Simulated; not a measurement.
# ZnSbO: one candidate of a structure search

Where does this trial cell of ZnSbO go when cell and atoms are let free?

Computed with an electronic-structure code (DFT PBE, scalar-relativistic, plane waves, PAW, unless a step's input says otherwise).

### 1 The structure to begin with

It takes space group P3m1 (No. 156, trigonal). The conventional cell has a = 3.475 Å, b = 3.475 Å, c = 4.450 Å, α = 90.00°, β = 90.00°, γ = 120.00°. Zn (site symmetry 3m) is surrounded by 3 O at 2.30 Å and 3 Sb at 2.36 Å. Sb (site symmetry 3m) is surrounded by 3 Zn at 2.36 Å. Around O (site symmetry 3m) lie 3 Zn at 2.30 Å.

Coordinates:

```
Zn Sb O
1.0
     3.47535    0.00000    0.00000
    -1.73767    3.00974    0.00000
     0.00000    0.00000    4.45001
Zn Sb O
1 1 1
Direct
  0.33333 0.66667 0.00891
  0.00000 0.00000 0.73055
  0.66667 0.33333 0.26054
```

The cell is invented: species swapped into a database cell of TePdSe (P3m1, No. 156), with Sb on the Te sites, Zn on the Pd sites and O on the Se sites. The dimensions are guesses.

### 2 Probe: one point on a coarse mesh

input.yaml reads:

```yaml
crystal:
  lattice:
    - [3.47534516, 0.0, 0.0]
    - [-1.73767258, 3.00973719, 0.0]
    - [0.0, 0.0, 4.45000647]
  atoms:
    - { symbol: Zn, position: [0.33333333, 0.66666667, 0.00891063] }
    - { symbol: Sb, position: [0.0, 0.0, 0.7305488] }
    - { symbol: O, position: [0.66666667, 0.33333333, 0.26054057] }
basis:
  ecutwfc: 420
kpoints:
  mp_grid: { grid: [6, 6, 4] }
hamiltonian:
  xc: pbe
scf:
  occupations: { method: gaussian, width: 0.1 }
  lower_state_search: "off"
output:
  forces: true
  stress: true
  eigenvalues: true
```

Run with:

```bash
$ dft run input.yaml --threads 1 --pin off --max-ram 2560MiB --backend cpu --events-out ev --progress --plain --runs-dir out
```

Standard output, shortened:

```text
[...]
SCF converged after 8 iterations
Free energy (F): -10367.346936 eV
[...]
E sigma→0 (E₀):  -10367.342079 eV
Entropy (-TS):   -0.009714 eV (-3.238 meV/atom)
Fermi energy:    11.462610 eV
[...]
--- Forces (eV/Å), atoms counted from 1 ---
  atom   1  Zn     0.00000000    -0.00000000     5.62605024
  atom   2  Sb    -0.00000000     0.00000000    -5.32436259
  atom   3  O      0.00000000     0.00000000    -0.30171695
[...]
--- Stress (GPa, compression-positive) ---
       20.910757       0.000000       0.000000
        0.000000      20.910757      -0.000000
        0.000000      -0.000000      15.038159
  P = ⅓ Tr σ = 18.9532 GPa (189.532 kbar)
--- Band table (eV; the first three rows and the last of 24) ---
  k-point 0: bands = ["-18.2262", "-18.2262", "-18.2034", "-18.1721", "-18.1721", "-6.5793", "-0.6039", "2.9997", "2.9997", "3.0008", "3.3909", "3.3909", "6.4107", "9.1003", "9.1003", "12.4960", "13.8781", "14.0431", "14.0431", "18.6572", "19.2784"]
[...]
```

Wall time 2.5 s (1 thread of Intel Xeon at 2.70GHz, shared host); peak memory 0.36 GiB.

The probe gives pressure 19.0 GPa, largest force 5.63 eV/Å, gap on this mesh none (metal). A guess like this is first relaxed loosely on the coarse mesh.

(Part 1 of 3 ends here.)
